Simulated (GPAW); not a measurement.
# BiTe (R-3m) in GPAW: further runs

The runs below take BiTe through relaxation of cell and atoms, single point, with PBEsol.

Everything below comes from runs of GPAW 26.7.0. Logs are shortened: lines on timing, memory, paths and dates and some standing lists are left out, and cuts for length are marked. The log counts tension as positive stress, the text compression.

## 1. Starting point

The structure is trigonal, space group R-3m (No. 166). Conventional cell: a = 4.845 Å, b = 4.845 Å, c = 9.952 Å, α = 90.00°, β = 90.00°, γ = 120.00°. Bi (site symmetry -3m) has 6 Te at 3.25 Å as nearest neighbours. Around Te (site symmetry -3m) lie 6 Bi at 3.25 Å.

The cell comes from a database or a generator and needn't be the stable form of this composition.

## 2. Relaxation of cell and atoms, PBEsol, target pressure 20 GPa, at which the enthalpy is minimised

run.py reads:

```python
from ase import Atoms
from ase.filters import FrechetCellFilter
from ase.io import write
from ase.optimize import BFGS
from ase.units import GPa
from gpaw import GPAW, PW, setup_paths

setup_paths.insert(0, '.')

atoms = Atoms(['Bi', 'Te'],
              cell=[[2.4227077728, 1.3987509848, 3.3172919545],
                    [-2.4227077728, 1.3987509848, 3.3172919545],
                    [0.0, -2.7975019696, 3.3172919545]],
              scaled_positions=[[0.5, 0.5, 0.5],
                                [0.0, 0.0, 0.0]],
              pbc=True)

calc = GPAW(mode=PW(600),
            xc='PBEsol',
            kpts={'size': (5, 5, 5), 'gamma': True},
            occupations={'name': 'fermi-dirac', 'width': 0.05},
            nbands=20,
            convergence={'density': 1e-05, 'forces': 0.0001},
            maxiter=150,
            txt='gpaw.txt')
atoms.calc = calc
opt = BFGS(FrechetCellFilter(atoms, scalar_pressure=20 * GPa), trajectory='relax.traj', logfile='-')
done = opt.run(fmax=0.02, steps=60)
calc.write('gs.gpw')
write('result.traj', atoms)
print('Converged:', done)
print('Cell:', atoms.cell.cellpar().round(4))
print('Volume:', round(atoms.get_volume(), 4))
print(atoms.get_scaled_positions().round(5))
```

Potentials or basis: PAW data sets generated in the run's folder for this functional, pw.

Started as:

```bash
$ gpaw-setup -f PBEsol Bi Te
$ OMP_NUM_THREADS=1 python run.py
```

gpaw.txt:

```text
__  _  _
 | _ |_)|_||  |
 |__||  | ||/\| - 26.7.0

Input parameters:
  mode=PW(ecut=600.0),
  convergence={'density': 1e-05, 'forces': 0.0001},
  kpts=MonkhorstPack(size=(5, 5, 5), gamma=True),
  maxiter=150,
  nbands=20,
  occupations=Occupations(name='fermi-dirac', width=0.05),
  xc=XC(name='PBEsol')

Diagonalizing LCAO Hamiltonian
Converting LCAO to pw mode

       Bi

       Te

Atoms  # Å, Bohr magnetons
|   | symbol |        x |        y |        z |    initial magnetic moments |
|---|--------|----------|----------|----------|-----------------------------|
| 0 |     Bi | 0.000000 | 0.000000 | 4.975938 | ( 0.0000,  0.0000,  0.0000) |
| 1 |     Te | 0.000000 | 0.000000 | 0.000000 | ( 0.0000,  0.0000,  0.0000) |

Unit cell  # Å
| periodic |         x |         y |        z |  lengths |    angles |
|----------|-----------|-----------|----------|----------|-----------|
|      yes |  2.422708 |  1.398751 | 3.317292 | 4.339406 | 67.877182 |
|      yes | -2.422708 |  1.398751 | 3.317292 | 4.339406 | 67.877182 |
|      yes |  0.000000 | -2.797502 | 3.317292 | 4.339406 | 67.877182 |
[... 208 lines left out ...]
No gap
No difference between direct/indirect transitions

Stress tensor  # eV/Ang^3
|        x |         y |         z |
|----------|-----------|-----------|
| 0.017969 |  0.000000 |  0.000000 |
| 0.000000 |  0.017969 | -0.000000 |
| 0.000000 | -0.000000 |  0.015678 |

Forces  # eV/Ang
|       x |       y |       z |
|---------|---------|---------|
| 0.00000 | 0.00000 | 0.00000 |  # Bi   0
| 0.00000 | 0.00000 | 0.00000 |  # Te   1

Interpolating wave functions to new cell

       Bi

       Te

Atoms  # Å, Bohr magnetons
|   | symbol |         x |        y |        z |    initial magnetic moments |
|---|--------|-----------|----------|----------|-----------------------------|
| 0 |     Bi | -0.000000 | 0.000000 | 4.810335 | ( 0.0000,  0.0000,  0.0000) |
| 1 |     Te | -0.000000 | 0.000000 | 0.000000 | ( 0.0000,  0.0000,  0.0000) |

Unit cell  # Å
| periodic |         x |         y |        z |  lengths |    angles |
|----------|-----------|-----------|----------|----------|-----------|
|      yes |  2.340786 |  1.351454 | 3.206890 | 4.194026 | 67.852316 |
|      yes | -2.340786 |  1.351454 | 3.206890 | 4.194026 | 67.852316 |
|      yes | -0.000000 | -2.702907 | 3.206890 | 4.194026 | 67.852316 |
[... 211 lines left out ...]
Stress tensor  # eV/Ang^3
|         x |         y |         z |
|-----------|-----------|-----------|
| -0.021168 | -0.000000 |  0.000000 |
|  0.000000 | -0.021168 | -0.000000 |
|  0.000000 | -0.000000 | -0.010515 |

Forces  # eV/Ang
|       x |       y |       z |
|---------|---------|---------|
| 0.00000 | 0.00000 | 0.00000 |  # Bi   0
| 0.00000 | 0.00000 | 0.00000 |  # Te   1

Interpolating wave functions to new cell

       Bi

       Te

Atoms  # Å, Bohr magnetons
|   | symbol |         x |        y |         z |    initial magnetic moments |
|---|--------|-----------|----------|-----------|-----------------------------|
| 0 |     Bi | -0.000000 | 0.000000 |  4.447882 | ( 0.0000,  0.0000,  0.0000) |
| 1 |     Te | -0.000000 | 0.000000 | -0.000000 | ( 0.0000,  0.0000,  0.0000) |

Unit cell  # Å
| periodic |         x |         y |        z |  lengths |    angles |
|----------|-----------|-----------|----------|----------|-----------|
|      yes |  2.180161 |  1.258716 | 2.965255 | 3.889756 | 68.179072 |
|      yes | -2.180161 |  1.258716 | 2.965255 | 3.889756 | 68.179072 |
|      yes | -0.000000 | -2.517433 | 2.965255 | 3.889756 | 68.179072 |
[... 211 lines left out ...]
Stress tensor  # eV/Ang^3
|         x |         y |         z |
|-----------|-----------|-----------|
| -0.190248 |  0.000000 |  0.000000 |
|  0.000000 | -0.190248 |  0.000000 |
|  0.000000 |  0.000000 | -0.130437 |

Forces  # eV/Ang
|       x |        y |       z |
|---------|----------|---------|
| 0.00000 |  0.00000 | 0.00000 |  # Bi   0
| 0.00000 | -0.00000 | 0.00000 |  # Te   1

Interpolating wave functions to new cell

       Bi

       Te

Atoms  # Å, Bohr magnetons
|   | symbol |         x |         y |         z |    initial magnetic moments |
|---|--------|-----------|-----------|-----------|-----------------------------|
| 0 |     Bi | -0.000000 | -0.000000 |  4.507517 | ( 0.0000,  0.0000,  0.0000) |
| 1 |     Te | -0.000000 |  0.000000 | -0.000000 | ( 0.0000,  0.0000,  0.0000) |

Unit cell  # Å
| periodic |         x |         y |        z |  lengths |    angles |
|----------|-----------|-----------|----------|----------|-----------|
|      yes |  2.224095 |  1.284082 | 3.005012 | 3.952918 | 68.478018 |
|      yes | -2.224095 |  1.284082 | 3.005012 | 3.952918 | 68.478018 |
|      yes |  0.000000 | -2.568163 | 3.005012 | 3.952918 | 68.478018 |
[... 210 lines left out ...]
Stress tensor  # eV/Ang^3
|         x |         y |         z |
|-----------|-----------|-----------|
| -0.133344 | -0.000000 |  0.000000 |
|  0.000000 | -0.133344 |  0.000000 |
|  0.000000 |  0.000000 | -0.090566 |

Forces  # eV/Ang
|       x |       y |        z |
|---------|---------|----------|
| 0.00000 | 0.00000 |  0.00000 |  # Bi   0
| 0.00000 | 0.00000 | -0.00000 |  # Te   1

Interpolating wave functions to new cell

       Bi

       Te

Atoms  # Å, Bohr magnetons
|   | symbol |         x |         y |         z |    initial magnetic moments |
|---|--------|-----------|-----------|-----------|-----------------------------|
| 0 |     Bi | -0.000000 | -0.000000 |  4.475030 | ( 0.0000,  0.0000,  0.0000) |
| 1 |     Te | -0.000000 |  0.000000 | -0.000000 | ( 0.0000,  0.0000,  0.0000) |

Unit cell  # Å
| periodic |         x |         y |        z |  lengths |    angles |
|----------|-----------|-----------|----------|----------|-----------|
|      yes |  2.227624 |  1.286119 | 2.983353 | 3.939138 | 68.875491 |
|      yes | -2.227624 |  1.286119 | 2.983353 | 3.939138 | 68.875491 |
|      yes | -0.000000 | -2.572238 | 2.983353 | 3.939138 | 68.875491 |
[... 209 lines left out ...]
Stress tensor  # eV/Ang^3
|         x |         y |         z |
|-----------|-----------|-----------|
| -0.135336 | -0.000000 |  0.000000 |
| -0.000000 | -0.135336 |  0.000000 |
| -0.000000 |  0.000000 | -0.092938 |

Forces  # eV/Ang
|       x |       y |        z |
|---------|---------|----------|
| 0.00000 | 0.00000 | -0.00000 |  # Bi   0
| 0.00000 | 0.00000 |  0.00000 |  # Te   1

Interpolating wave functions to new cell

       Bi
[... 226 lines left out ...]
Stress tensor  # eV/Ang^3
|         x |         y |         z |
|-----------|-----------|-----------|
| -0.141538 |  0.000000 |  0.000000 |
|  0.000000 | -0.141538 |  0.000000 |
|  0.000000 |  0.000000 | -0.105981 |

Forces  # eV/Ang
|        x |        y |       z |
|----------|----------|---------|
| -0.00000 | -0.00000 | 0.00000 |  # Bi   0
|  0.00000 |  0.00000 | 0.00000 |  # Te   1

Interpolating wave functions to new cell

       Bi
[... 226 lines left out ...]
Stress tensor  # eV/Ang^3
|         x |         y |         z |
|-----------|-----------|-----------|
| -0.139146 |  0.000000 | -0.000000 |
|  0.000000 | -0.139146 |  0.000000 |
| -0.000000 |  0.000000 | -0.107902 |

Forces  # eV/Ang
|       x |       y |        z |
|---------|---------|----------|
| 0.00000 | 0.00000 | -0.00000 |  # Bi   0
| 0.00000 | 0.00000 |  0.00000 |  # Te   1

Interpolating wave functions to new cell

       Bi
[... 226 lines left out ...]
Stress tensor  # eV/Ang^3
|         x |         y |         z |
|-----------|-----------|-----------|
| -0.139728 |  0.000000 | -0.000000 |
|  0.000000 | -0.139728 |  0.000000 |
| -0.000000 |  0.000000 | -0.104526 |

Forces  # eV/Ang
|       x |        y |       z |
|---------|----------|---------|
| 0.00000 | -0.00000 | 0.00000 |  # Bi   0
| 0.00000 |  0.00000 | 0.00000 |  # Te   1

Interpolating wave functions to new cell

       Bi
[... 225 lines left out ...]
Stress tensor  # eV/Ang^3
|         x |         y |         z |
|-----------|-----------|-----------|
| -0.142785 | -0.000000 |  0.000000 |
| -0.000000 | -0.142785 |  0.000000 |
|  0.000000 |  0.000000 | -0.169085 |

Forces  # eV/Ang
|        x |       y |        z |
|----------|---------|----------|
|  0.00000 | 0.00000 | -0.00000 |  # Bi   0
| -0.00000 | 0.00000 |  0.00000 |  # Te   1

Interpolating wave functions to new cell

       Bi
[... 225 lines left out ...]
Stress tensor  # eV/Ang^3
|         x |         y |         z |
|-----------|-----------|-----------|
| -0.129099 | -0.000000 |  0.000000 |
| -0.000000 | -0.129099 |  0.000000 |
|  0.000000 |  0.000000 | -0.117283 |

Forces  # eV/Ang
|       x |        y |       z |
|---------|----------|---------|
| 0.00000 | -0.00000 | 0.00000 |  # Bi   0
| 0.00000 | -0.00000 | 0.00000 |  # Te   1

Interpolating wave functions to new cell

       Bi
[... 224 lines left out ...]
Stress tensor  # eV/Ang^3
|         x |         y |         z |
|-----------|-----------|-----------|
| -0.125906 | -0.000000 | -0.000000 |
| -0.000000 | -0.125906 |  0.000000 |
| -0.000000 |  0.000000 | -0.125456 |

Forces  # eV/Ang
|        x |       y |        z |
|----------|---------|----------|
|  0.00000 | 0.00000 |  0.00000 |  # Bi   0
| -0.00000 | 0.00000 | -0.00000 |  # Te   1

Interpolating wave functions to new cell

       Bi
[... 222 lines left out ...]
Stress tensor  # eV/Ang^3
|         x |         y |         z |
|-----------|-----------|-----------|
| -0.125162 |  0.000000 | -0.000000 |
|  0.000000 | -0.125162 |  0.000000 |
| -0.000000 |  0.000000 | -0.125154 |

Forces  # eV/Ang
|        x |       y |       z |
|----------|---------|---------|
| -0.00000 | 0.00000 | 0.00000 |  # Bi   0
| -0.00000 | 0.00000 | 0.00000 |  # Te   1

# Writing to gs.gpw (mode='')
```

It took 59 s on 1 thread of AMD EPYC 9R45 (Zen 5), shared host; peak memory 0.25 GiB.

Results:

- Free energy: -8.1291 eV
- Relaxed volume: 23.21 Å³/atom
- Relaxed cell: a = 3.594 Å, b = 3.594 Å, c = 3.594 Å, α = 90.00°, β = 90.00°, γ = 90.00°
- Space group after relaxing (to 0.05 Å): Pm-3m (No. 221)
- Energy change on relaxing (the enthalpy is what falls): +351.0 meV/atom
- Ionic steps: 12
- Pressure after relaxing: 20.1 GPa
- Band gap on the k mesh: none (metal or under the smearing width)

Step by step:
```
step  energy change (eV)  largest force (eV/Å)  pressure (GPa)  volume (Å³)
   1              0.0000                0.0000           -2.76        67.45
   2             -0.0094                0.0000            2.82        60.87
   3              0.9431                0.0000           27.29        48.82
   4              0.5483                0.0000           19.08        51.49
   5              0.5608                0.0000           19.42        51.28
   6              0.6178                0.0000           20.78        49.48
   7              0.6927                0.0000           20.63        48.07
   8              0.7244                0.0000           20.51        46.69
   9              0.8642                0.0000           24.28        45.35
  10              0.7024                0.0000           20.05        46.44
  11              0.7057                0.0000           20.15        46.38
  12              0.7020                0.0000           20.05        46.41
```

Final structure:
```
CELL_PARAMETERS angstrom
2.54115 1.46714 2.07485
-2.54115 1.46714 2.07485
0.00000 -2.93427 2.07485
ATOMIC_POSITIONS crystal
Bi 0.50000 0.50000 0.50000
Te 0.00000 0.00000 0.00000
```

Caveat: the real-space grid changes only in steps as the cell moves; the volume moved by over 15 % at a fixed basis, so the end points are rough; spin-orbit coupling is left out, which moves the levels of the heavy elements.

## 3. Relaxation of cell and atoms, PBEsol, target pressure 30 GPa, at which the enthalpy is minimised

Edit run.py of step 2 so:

```diff
@@ -26,3 +26,3 @@
 atoms.calc = calc
-opt = BFGS(FrechetCellFilter(atoms, scalar_pressure=20 * GPa), trajectory='relax.traj', logfile='-')
+opt = BFGS(FrechetCellFilter(atoms, scalar_pressure=30 * GPa), trajectory='relax.traj', logfile='-')
 done = opt.run(fmax=0.02, steps=60)
```

Potentials or basis: PAW data sets generated in the run's folder for this functional, pw.

Started as:

```bash
$ gpaw-setup -f PBEsol Bi Te
$ OMP_NUM_THREADS=1 python run.py
```

gpaw.txt:

```text
__  _  _
 | _ |_)|_||  |
 |__||  | ||/\| - 26.7.0

Input parameters:
  mode=PW(ecut=600.0),
  convergence={'density': 1e-05, 'forces': 0.0001},
  kpts=MonkhorstPack(size=(5, 5, 5), gamma=True),
  maxiter=150,
  nbands=20,
  occupations=Occupations(name='fermi-dirac', width=0.05),
  xc=XC(name='PBEsol')

Diagonalizing LCAO Hamiltonian
Converting LCAO to pw mode

       Bi

       Te

Atoms  # Å, Bohr magnetons
|   | symbol |        x |        y |        z |    initial magnetic moments |
|---|--------|----------|----------|----------|-----------------------------|
| 0 |     Bi | 0.000000 | 0.000000 | 4.975938 | ( 0.0000,  0.0000,  0.0000) |
| 1 |     Te | 0.000000 | 0.000000 | 0.000000 | ( 0.0000,  0.0000,  0.0000) |

Unit cell  # Å
| periodic |         x |         y |        z |  lengths |    angles |
|----------|-----------|-----------|----------|----------|-----------|
|      yes |  2.422708 |  1.398751 | 3.317292 | 4.339406 | 67.877182 |
|      yes | -2.422708 |  1.398751 | 3.317292 | 4.339406 | 67.877182 |
|      yes |  0.000000 | -2.797502 | 3.317292 | 4.339406 | 67.877182 |
[... 211 lines left out ...]
Stress tensor  # eV/Ang^3
|         x |         y |         z |
|-----------|-----------|-----------|
|  0.017969 |  0.000000 |  0.000000 |
| -0.000000 |  0.017969 | -0.000000 |
|  0.000000 | -0.000000 |  0.015678 |

Forces  # eV/Ang
|        x |       y |       z |
|----------|---------|---------|
|  0.00000 | 0.00000 | 0.00000 |  # Bi   0
| -0.00000 | 0.00000 | 0.00000 |  # Te   1

Interpolating wave functions to new cell

       Bi

       Te

Atoms  # Å, Bohr magnetons
|   | symbol |         x |        y |        z |    initial magnetic moments |
|---|--------|-----------|----------|----------|-----------------------------|
| 0 |     Bi | -0.000000 | 0.000000 | 4.738552 | ( 0.0000,  0.0000,  0.0000) |
[... 1675 lines left out ...]
Forces  # eV/Ang
|        x |       y |        z |
|----------|---------|----------|
|  0.00000 | 0.00000 | -0.00000 |  # Bi   0
| -0.00000 | 0.00000 | -0.00000 |  # Te   1

Interpolating wave functions to new cell

       Bi
[... 225 lines left out ...]
Stress tensor  # eV/Ang^3
|         x |         y |         z |
|-----------|-----------|-----------|
| -0.199512 | -0.000000 | -0.000000 |
| -0.000000 | -0.199512 |  0.000000 |
| -0.000000 |  0.000000 | -0.257114 |

Forces  # eV/Ang
|       x |        y |       z |
|---------|----------|---------|
| 0.00000 | -0.00000 | 0.00000 |  # Bi   0
| 0.00000 |  0.00000 | 0.00000 |  # Te   1

Interpolating wave functions to new cell

       Bi
[... 225 lines left out ...]
Stress tensor  # eV/Ang^3
|         x |         y |         z |
|-----------|-----------|-----------|
| -0.192320 |  0.000000 | -0.000000 |
|  0.000000 | -0.192320 |  0.000000 |
| -0.000000 |  0.000000 | -0.170782 |

Forces  # eV/Ang
|        x |       y |       z |
|----------|---------|---------|
| -0.00000 | 0.00000 | 0.00000 |  # Bi   0
| -0.00000 | 0.00000 | 0.00000 |  # Te   1

Interpolating wave functions to new cell

       Bi
[... 223 lines left out ...]
Stress tensor  # eV/Ang^3
|         x |         y |         z |
|-----------|-----------|-----------|
| -0.187809 |  0.000000 |  0.000000 |
|  0.000000 | -0.187809 |  0.000000 |
|  0.000000 |  0.000000 | -0.186173 |

Forces  # eV/Ang
|       x |        y |       z |
|---------|----------|---------|
| 0.00000 | -0.00000 | 0.00000 |  # Bi   0
| 0.00000 |  0.00000 | 0.00000 |  # Te   1

Interpolating wave functions to new cell

       Bi
[... 222 lines left out ...]
Stress tensor  # eV/Ang^3
|         x |         y |         z |
|-----------|-----------|-----------|
| -0.187303 |  0.000000 |  0.000000 |
|  0.000000 | -0.187303 |  0.000000 |
|  0.000000 |  0.000000 | -0.187471 |

Forces  # eV/Ang
|        x |        y |        z |
|----------|----------|----------|
|  0.00000 | -0.00000 | -0.00000 |  # Bi   0
| -0.00000 | -0.00000 |  0.00000 |  # Te   1

# Writing to gs.gpw (mode='')
```

Wall time 52 s (1 thread of AMD EPYC 9R45 (Zen 5), shared host); peak memory 0.27 GiB.

Results:

```yaml
Free_energy: -7.7228 eV
Relaxed_volume: 21.90 Å³/atom
Relaxed_cell: a = 3.525 Å, b = 3.525 Å, c = 3.525 Å, α = 90.01°, β = 90.01°, γ = 90.01°
Space_group_after_relaxing_to_0.05_Å: Pm-3m (No. 221)
Energy_change_on_relaxing_the_enthalpy_is_what_falls: +553.4 meV/atom
Ionic_steps: 12
Pressure_after_relaxing: 30.0 GPa
Band_gap_on_the_k_mesh: none (metal or under the smearing width)
```

The path:
```tsv
step	energy change (eV)	largest force (eV/Å)	pressure (GPa)	volume (Å³)
1	0.0000	0.0000	-2.76	67.45
2	0.0643	0.0000	6.20	58.18
3	1.6758	0.0000	41.30	45.34
4	1.0094	0.0000	28.71	48.32
5	1.0234	0.0000	29.08	48.11
6	1.0521	0.0000	29.89	46.63
7	1.1075	0.0000	29.92	45.33
8	1.1235	0.0000	30.14	44.07
9	1.3327	0.0000	35.04	42.88
10	1.0948	0.0000	29.66	43.90
11	1.1061	0.0000	30.00	43.79
12	1.1068	0.0000	30.02	43.79
```

Final structure:
```yaml
crystal:
  lattice:
    - [2.49251, 1.43905, 2.03477]
    - [-2.49251, 1.43905, 2.03477]
    - [0.00000, -2.87810, 2.03477]
  atoms:
    - { symbol: Bi, position: [0.50000, 0.50000, 0.50000] }
    - { symbol: Te, position: [0.00000, 0.00000, 0.00000] }
```

Levels at points of the mesh, in eV from the Fermi level:
```tsv
k point	band 7	band 8	band 9	band 10	band 11	band 12	band 13	band 14
(0.00, 0.00, 0.00)	-6.93	-3.18	-3.17	-3.17	2.74	2.74	6.84	6.84
```

Caveat: the real-space grid changes only in steps as the cell moves; the volume moved by over 15 % at a fixed basis, so the end points are rough; spin-orbit coupling is left out, which moves the levels of the heavy elements.

[end of part 1 of 2]
